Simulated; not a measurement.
# CoSi2: a frozen normal mode

The task, for CoSi2: trace the energy along mode 7.

Method: DFT PBE, scalar-relativistic, plane waves, PAW.

2 further runs of the same task are left out: 2 set aside as unsound or not needed. Runs told in other sessions of the task aren't counted.

## (1) Starting point

Symmetry: Fm-3m, No. 225, cubic system. The conventional cell has a = 5.360 Å, b = 5.360 Å, c = 5.360 Å, α = 90.00°, β = 90.00°, γ = 90.00°. Around Co (site symmetry m-3m) lie 8 Si at 2.32 Å. Around Si (site symmetry -43m) lie 4 Co at 2.32 Å.

Structure file:

```
Co Si
1.0
     0.00000    2.67994    2.67994
     2.67994    0.00000    2.67994
     2.67994    2.67994    0.00000
Co Si
1 2
Direct
  0.00000 0.00000 0.00000
  0.25000 0.25000 0.25000
  0.75000 0.75000 0.75000
```

This cell was relaxed beforehand with the same method: volume 12.83 Å³/atom, gap on the mesh none (metal).

## (2) The reference cell

Reference values: F = -6399.1808 eV; pressure 0.00 GPa; largest force 0.000 eV/Å; gap on the mesh none (metal). It was computed beforehand with the settings of the runs below.

## (3) Next: a frozen normal mode

Mode 7 of the phonon run on this cell, counted from the lowest, is frozen in: each atom moves by x times its row below, so x is the largest displacement.

```
atom      ux      uy     uz
 Co1  -0.674  -0.674  0.000
 Si2   0.707   0.707  0.000
 Si3   0.707   0.707  0.000
```

## (4) x = -0.300 Å

input.yaml

```yaml
crystal:
  lattice:
    - [0.0, 2.6799390597, 2.6799390597]
    - [2.6799390597, 0.0, 2.6799390597]
    - [2.6799390597, 2.6799390597, 0.0]
  atoms:
    - { symbol: Co, position: [0.0, 0.0, 0.075444187] }
    - { symbol: Si, position: [0.25, 0.25, 0.1708444559] }
    - { symbol: Si, position: [0.75, 0.75, 0.6708444559] }
basis:
  ecutwfc: 420
kpoints:
  mp_grid: { grid: [16, 16, 16] }
hamiltonian:
  xc: pbe
scf:
  occupations: { method: gaussian, width: 0.15 }
output:
  forces: true
  stress: true
  eigenvalues: true
```

Run with:

```console
$ dft run input.yaml --threads 2 --pin off --max-ram 5120MiB --backend cpu --events-out ev --progress --plain --runs-dir out
```

What it wrote, shortened:

```text
Warning: RAYON_NUM_THREADS=2 ignored (pool sized by the plan → 2); use --threads N
[...]
Pseudopotentials: kind: paw
Pseudopotential: Co, paw, valence charge 17, recommended cutoff 420 eV (normal), Co.paw
Pseudopotential: Si, paw, valence charge 4, recommended cutoff 420 eV (normal), Si.paw
Functional definition: PBE
[...]
Crystal: 3 atoms, lattice volume = 38.495 Å³
Basis set: ecut = 420 eV, 749 PW (Γ), exchange–correlation on 54×54×54 points (8 copies of the dense FFT grid, shifted against one another)
Bands: 17, of which v1, the nominal top of the filled ones, is band 13 counted from 1 (12 counted from 0)
Symmetry: 4 space group operations
Space group: Imm2 (ITA 44), of the structure as read, at distance tolerance 3.4e-5 Å
k-points: 621 of 4096 (time reversal used)
[...]
SCF iter   1: F=—  HF=-6396.713380 eV  |F-HF|=—  |Δ(HF+E_count)|=         —  Δρ=5.80e-3  dr2=5.09e-3  ethr=1.77e-3  ⟨swp⟩=5.0  Hψ=55038  notcnv=0
[...]
SCF iter   7: F=-6396.711991 eV  HF=-6396.711991 eV  |F-HF|=2.79e-8  |Δ(HF+E_count)|=   1.34e-8  Δρ=1.05e-5  dr2=2.58e-8  ethr=4.00e-10  ⟨swp⟩=3.7  Hψ=41096  notcnv=0
[...]
SCF converged after 7 iterations
Free energy (F): -6396.711991 eV
[...]
E sigma→0 (E₀):  -6396.705522 eV
Entropy (-TS):   -0.012940 eV (-4.313 meV/atom)
Fermi energy:    12.910745 eV
[...]
--- Forces (eV/Å), atoms counted from 1 ---
  atom   1  Co    -7.10391558    -7.10391558     0.00000000
  atom   2  Si     3.55199390     3.55199390     4.39336486
  atom   3  Si     3.55199390     3.55199390    -4.39336486
[...]
--- Stress (GPa, compression-positive) ---
       22.142198      26.093999       0.000000
       26.093999      22.142198       0.000000
        0.000000       0.000000      43.259386
  P = ⅓ Tr σ = 29.1813 GPa (291.813 kbar)
--- Band table (eV; the first three rows and the last of 621) ---
  k-point 0: bands = ["-82.0462", "-45.5681", "-45.4430", "-45.2313", "-0.2190", "8.3479", "8.5895", "8.9369", "10.1999", "10.5498", "12.8649", "14.9312", "15.4079", "16.2887", "16.3357", "17.2772", "17.9868"]
[...]
```

It took 37 s on 2 threads of Intel Xeon at 2.50GHz (Skylake/Cascade Lake), shared host; peak memory 0.71 GiB.

## (5) x = 0.225 Å

input.yaml

```yaml
crystal:
  lattice:
    - [0.0, 2.6799390597, 2.6799390597]
    - [2.6799390597, 0.0, 2.6799390597]
    - [2.6799390597, 2.6799390597, 0.0]
  atoms:
    - { symbol: Co, position: [0.0, 0.0, -0.0565831403] }
    - { symbol: Si, position: [0.25, 0.25, 0.3093666581] }
    - { symbol: Si, position: [0.75, 0.75, 0.8093666581] }
basis:
  ecutwfc: 420
kpoints:
  mp_grid: { grid: [16, 16, 16] }
hamiltonian:
  xc: pbe
scf:
  occupations: { method: gaussian, width: 0.15 }
output:
  forces: true
  stress: true
  eigenvalues: true
  write_density: true
  write_potential: true
  elf: true
  volumetric_format: npy
```

Run with:

```console
$ dft run input.yaml --threads 2 --pin off --max-ram 5120MiB --backend cpu --events-out ev --progress --plain --runs-dir out
```

What it wrote:

```text
Warning: RAYON_NUM_THREADS=2 ignored (pool sized by the plan → 2); use --threads N
Engine: dft, x86_64-unknown-linux-gnu
[... 4 set-up lines as earlier in the session ...]
  parameter kappa = 0.804
  parameter beta = 0.06672455060314922
  exchange = pbe_x(kappa = kappa, mu = beta*pi^2/3)
  correlation = pbe_c(beta = beta)
Crystal: 3 atoms, lattice volume = 38.495 Å³
Basis set: ecut = 420 eV, 749 PW (Γ), exchange–correlation on 54×54×54 points (8 copies of the dense FFT grid, shifted against one another)
Bands: 17, of which v1, the nominal top of the filled ones, is band 13 counted from 1 (12 counted from 0)
[... 2 set-up lines as earlier in the session ...]
k-points: 621 of 4096 (time reversal used)
Non-local potential: Co, projectors of the file, l = 0: 3, l = 1: 2, l = 2: 3, l = 3: 1
Non-local potential: Si, projectors of the file, l = 0: 2, l = 1: 2, l = 2: 2
PAW form: soft (Blöchl's): semilocal exchange-correlation on the pseudo side does not see the compensation charge
PAW one-centre angular grid: Co, 590 points (default); XC on 64 Gauss nodes
PAW one-centre angular grid: Si, 110 points (default); XC on 64 Gauss nodes
Initial density: superposition of atomic densities (neutral atoms: chi_scale 0, normalization atom), corrected by the library's trained network
Initial wavefunctions: pseudopotential atomic-orbital guess
Functional: x = pbe(κ = 0.804, μ = 0.2195149727645171), c = pbe(β = 0.06672455060314922)
SCF iter   1: F=—  HF=-6397.910642 eV  |F-HF|=—  |Δ(HF+E_count)|=         —  Δρ=4.74e-3  dr2=3.50e-3  ethr=1.77e-3  ⟨swp⟩=5.0  Hψ=54820  notcnv=0
preconditioner: auto → Kerker (q_TF=auto, 2.539 Å⁻¹)  [metal: Δε(μ)=0.005 eV  Ē_g=8.236 eV  σ=0.150 eV  W_gap=0.02  n_scr=14 (ndim 8)  ℏωp=24.7 eV  f_vac=0.000  D(μ)=1.17/eV (n_scr^D=14)]
SCF iter   2: F=—  HF=-6397.910044 eV  |F-HF|=—  |Δ(HF+E_count)|=   5.98e-4  Δρ=2.54e-3  dr2=1.33e-3  ethr=1.40e-5  ⟨swp⟩=1.9  Hψ=16699  notcnv=0
SCF iter   3: F=—  HF=-6397.909704 eV  |F-HF|=—  |Δ(HF+E_count)|=   3.40e-4  Δρ=1.11e-3  dr2=2.95e-4  ethr=5.32e-6  ⟨swp⟩=2.7  Hψ=16032  notcnv=0
SCF iter   4: F=—  HF=-6397.909662 eV  |F-HF|=—  |Δ(HF+E_count)|=   4.19e-5  Δρ=3.05e-4  dr2=2.57e-5  ethr=1.18e-6  ⟨swp⟩=2.0  Hψ=14793  notcnv=0
SCF iter   5: F=—  HF=-6397.909665 eV  |F-HF|=—  |Δ(HF+E_count)|=   2.61e-6  Δρ=4.41e-5  dr2=8.07e-7  ethr=1.03e-7  ⟨swp⟩=2.5  Hψ=17861  notcnv=0
SCF iter   6: F=—  HF=-6397.909665 eV  |F-HF|=—  |Δ(HF+E_count)|=   4.08e-7  Δρ=3.86e-5  dr2=4.84e-7  ethr=4.00e-10  ⟨swp⟩=10.3  Hψ=78617  notcnv=0
SCF iter   7: F=-6397.909665 eV  HF=-6397.909665 eV  |F-HF|=3.75e-9  |Δ(HF+E_count)|=   5.04e-8  Δρ=4.52e-6  dr2=9.80e-9  ethr=4.00e-10  ⟨swp⟩=6.8  Hψ=65417  notcnv=0
SCF 1 converged in 7 iterations: F = -6397.909665 eV  dr2 = 9.80e-9
SCF converged after 7 iterations
Free energy (F): -6397.909665 eV
Harris-Foulkes:  -6397.909665 eV  (|F-HF|=3.75e-9)
Internal energy: -6397.896468 eV  (E = F + TS)
E sigma→0 (E₀):  -6397.903066 eV
Entropy (-TS):   -0.013198 eV (-4.399 meV/atom)
Fermi energy:    12.915008 eV
--- Per-component energies (eV) ---
  E_band       = -287.385388
  E_kinetic    = 551.680533
  E_local      = -4143.380230  (includes V_loc(G=0)·N_el)
  E_nonlocal   = 506.142985
  E_hartree    = 1803.225964
  E_xc         = -275.062764
  E_vxc        = -306.417552  (∫ρ·V_xc dr)
  E_paw        = -2544.624958  (= ΣΔE_a)
  E_vpaw       = -501.867310  (= ΣTr[D̂ρ^β])
  E_aug_tail   = 0.000093  (compensation charges beyond the density's cutoff)
  E_ewald      = -2295.878090
  E_smearing   = -0.013198  (= −TS)
  E_closure    = -0.000000  (closes the sum)
  Σ components = -6397.909665   (vs F -6397.909665, Δ=0.00e0)
--- Forces (eV/Å), atoms counted from 1 ---
  atom   1  Co     4.57892161     4.57892161     0.00000000
  atom   2  Si    -2.28947295    -2.28947295     2.28496275
  atom   3  Si    -2.28947295    -2.28947295    -2.28496275
  max |Σ_I F_I| component: 2.43e-5 eV/Å
--- Stress (GPa, compression-positive) ---
       13.314976      15.536375       0.000000
       15.536375      13.314976       0.000000
        0.000000       0.000000      21.819594
  P = ⅓ Tr σ = 16.1498 GPa (161.498 kbar)
--- Band table (eV; the first three rows and the last of 621) ---
  k-point 0: bands = ["-81.9687", "-45.3884", "-45.3338", "-45.2156", "-0.2454", "8.5114", "8.6930", "8.8583", "10.5501", "10.7108", "13.1342", "15.2554", "15.5383", "16.2922", "16.3143", "17.1486", "17.4618"]
  k-point 1: bands = ["-81.9687", "-45.3884", "-45.3338", "-45.2156", "-0.1860", "8.4103", "8.7144", "8.8462", "10.5297", "10.6930", "13.1028", "14.8404", "15.5209", "15.7348", "16.9010", "17.2637", "17.7052"]
  k-point 2: bands = ["-81.9687", "-45.3885", "-45.3340", "-45.2157", "-0.0086", "8.0685", "8.7752", "8.8671", "10.4765", "10.6483", "12.8299", "14.3633", "15.1846", "15.3856", "17.1974", "17.3726", "17.9249"]
  k-point 620: bands = ["-81.9685", "-45.3910", "-45.3347", "-45.2162", "3.7802", "5.7173", "6.5205", "8.8254", "9.1835", "10.4188", "10.7927", "11.1066", "11.2845", "14.2213", "15.6120", "21.1506", "22.0368"]
```

Wall time 57 s (2 threads of Intel Xeon at 2.50GHz (Skylake/Cascade Lake), shared host); peak memory 0.7 GiB.

Axes a, b and c in the maps are those of this run's conventional cell (a, b, c = 3.790, 5.360, 3.790 Å).

Density in a lattice plane of the grid's cell (edges 5.36 and 3.79 Å, at 0.000 of the third edge), which holds Co and Si.

Values in e/Å³, 8 rows by 12 columns:
```
30.97  7.07  0.82  0.36  0.19  0.09  0.06  0.09  0.19  0.36  0.82  7.09
 1.69  1.13  0.73  0.47  0.31  0.20  0.15  0.20  0.31  0.47  0.73  1.12
 0.51  0.59  0.41  0.14  0.25  0.34  0.29  0.34  0.25  0.14  0.41  0.59
 0.33  0.39  0.26  0.10  0.26  0.38  0.32  0.38  0.26  0.10  0.26  0.39
 0.24  0.28  0.34  0.31  0.31  0.25  0.21  0.25  0.31  0.31  0.34  0.28
 0.28  0.27  0.27  0.24  0.18  0.12  0.10  0.12  0.18  0.24  0.27  0.27
 2.46  1.05  0.32  0.18  0.10  0.06  0.05  0.06  0.11  0.18  0.32  1.04
36.66  8.09  0.68  0.22  0.11  0.05  0.04  0.05  0.11  0.22  0.68  8.07
```
Columns run along the first of these edges and rows up along the second, over one cell in 12 and 8 even steps from the bottom left corner. Atoms in the plane (fractional): Co at (0.00, 0.94), Si at (0.75, 0.56), Si at (0.25, 0.56).

ELF in the same plane.

Values, 8 rows by 12 columns:
```
0.92 0.54 0.30 0.55 0.39 0.13 0.07 0.13 0.39 0.55 0.30 0.54
0.23 0.30 0.65 0.62 0.44 0.38 0.31 0.38 0.44 0.62 0.65 0.30
0.52 0.70 0.48 0.31 0.27 0.61 0.60 0.61 0.27 0.31 0.48 0.70
0.64 0.67 0.30 0.29 0.29 0.65 0.62 0.65 0.29 0.29 0.30 0.67
0.45 0.56 0.57 0.40 0.41 0.47 0.39 0.47 0.42 0.40 0.57 0.56
0.20 0.31 0.50 0.47 0.30 0.18 0.13 0.18 0.30 0.47 0.50 0.31
0.31 0.19 0.20 0.26 0.14 0.05 0.03 0.05 0.14 0.26 0.20 0.19
0.97 0.62 0.18 0.29 0.17 0.04 0.02 0.04 0.17 0.28 0.18 0.62
```
Columns run along the first of these edges and rows up along the second, over one cell in 12 and 8 even steps from the bottom left corner. Atoms in the plane (fractional): Co at (0.00, 0.94), Si at (0.75, 0.56), Si at (0.25, 0.56).

Both are smooth fields of the valence electrons: close to the nuclei they are not physical.

The highest ELF values outside the cores: 0.77 on the Si–Co line, 0.9 Å from Si; 0.74 beside Si, off the lines to its neighbours, 0.9 Å from Si.

## (6) At x = -0.150 Å

input.yaml

```yaml
crystal:
  lattice:
    - [0.0, 2.6799390597, 2.6799390597]
    - [2.6799390597, 0.0, 2.6799390597]
    - [2.6799390597, 2.6799390597, 0.0]
  atoms:
    - { symbol: Co, position: [0.0, 0.0, 0.0377220935] }
    - { symbol: Si, position: [0.25, 0.25, 0.210422228] }
    - { symbol: Si, position: [0.75, 0.75, 0.710422228] }
basis:
  ecutwfc: 420
kpoints:
  mp_grid: { grid: [16, 16, 16] }
hamiltonian:
  xc: pbe
scf:
  occupations: { method: gaussian, width: 0.15 }
output:
  forces: true
  stress: true
  eigenvalues: true
```

Run with:

```console
$ dft run input.yaml --threads 2 --pin off --max-ram 5120MiB --backend cpu --events-out ev --progress --plain --runs-dir out
```

What it wrote, shortened:

```text
Warning: RAYON_NUM_THREADS=2 ignored (pool sized by the plan → 2); use --threads N
[...]
[... 4 set-up lines as earlier in the session ...]
[...]
Crystal: 3 atoms, lattice volume = 38.495 Å³
Basis set: ecut = 420 eV, 749 PW (Γ), exchange–correlation on 54×54×54 points (8 copies of the dense FFT grid, shifted against one another)
Bands: 17, of which v1, the nominal top of the filled ones, is band 13 counted from 1 (12 counted from 0)
[... 2 set-up lines as earlier in the session ...]
k-points: 621 of 4096 (time reversal used)
[...]
SCF iter   1: F=—  HF=-6398.653845 eV  |F-HF|=—  |Δ(HF+E_count)|=         —  Δρ=3.47e-3  dr2=2.94e-3  ethr=1.77e-3  ⟨swp⟩=5.0  Hψ=54461  notcnv=0
[...]
SCF iter   7: F=-6398.653640 eV  HF=-6398.653640 eV  |F-HF|=2.57e-8  |Δ(HF+E_count)|=   2.77e-7  Δρ=7.96e-6  dr2=2.43e-8  ethr=4.00e-10  ⟨swp⟩=4.6  Hψ=47435  notcnv=0
[...]
SCF converged after 7 iterations
Free energy (F): -6398.653640 eV
[...]
E sigma→0 (E₀):  -6398.647373 eV
Entropy (-TS):   -0.012533 eV (-4.178 meV/atom)
Fermi energy:    12.875866 eV
[...]
--- Forces (eV/Å), atoms counted from 1 ---
  atom   1  Co    -2.69367863    -2.69367863     0.00000000
  atom   2  Si     1.34685238     1.34685238     0.94777933
  atom   3  Si     1.34685238     1.34685238    -0.94777933
[...]
--- Stress (GPa, compression-positive) ---
        6.153159       7.185679       0.000000
        7.185679       6.153159       0.000000
        0.000000       0.000000       8.853128
  P = ⅓ Tr σ = 7.0531 GPa (70.531 kbar)
--- Band table (eV; the first three rows and the last of 621) ---
  k-point 0: bands = ["-81.9280", "-45.2844", "-45.2662", "-45.2150", "-0.2622", "8.6495", "8.7450", "8.8071", "10.7813", "10.8376", "13.3680", "15.5905", "15.7100", "16.2852", "16.2935", "16.9327", "17.0119"]
[...]
```

It took 37 s on 2 threads of Intel Xeon at 2.50GHz (Skylake/Cascade Lake), shared host; peak memory 0.71 GiB.

(Continued in part 2 of 2.)
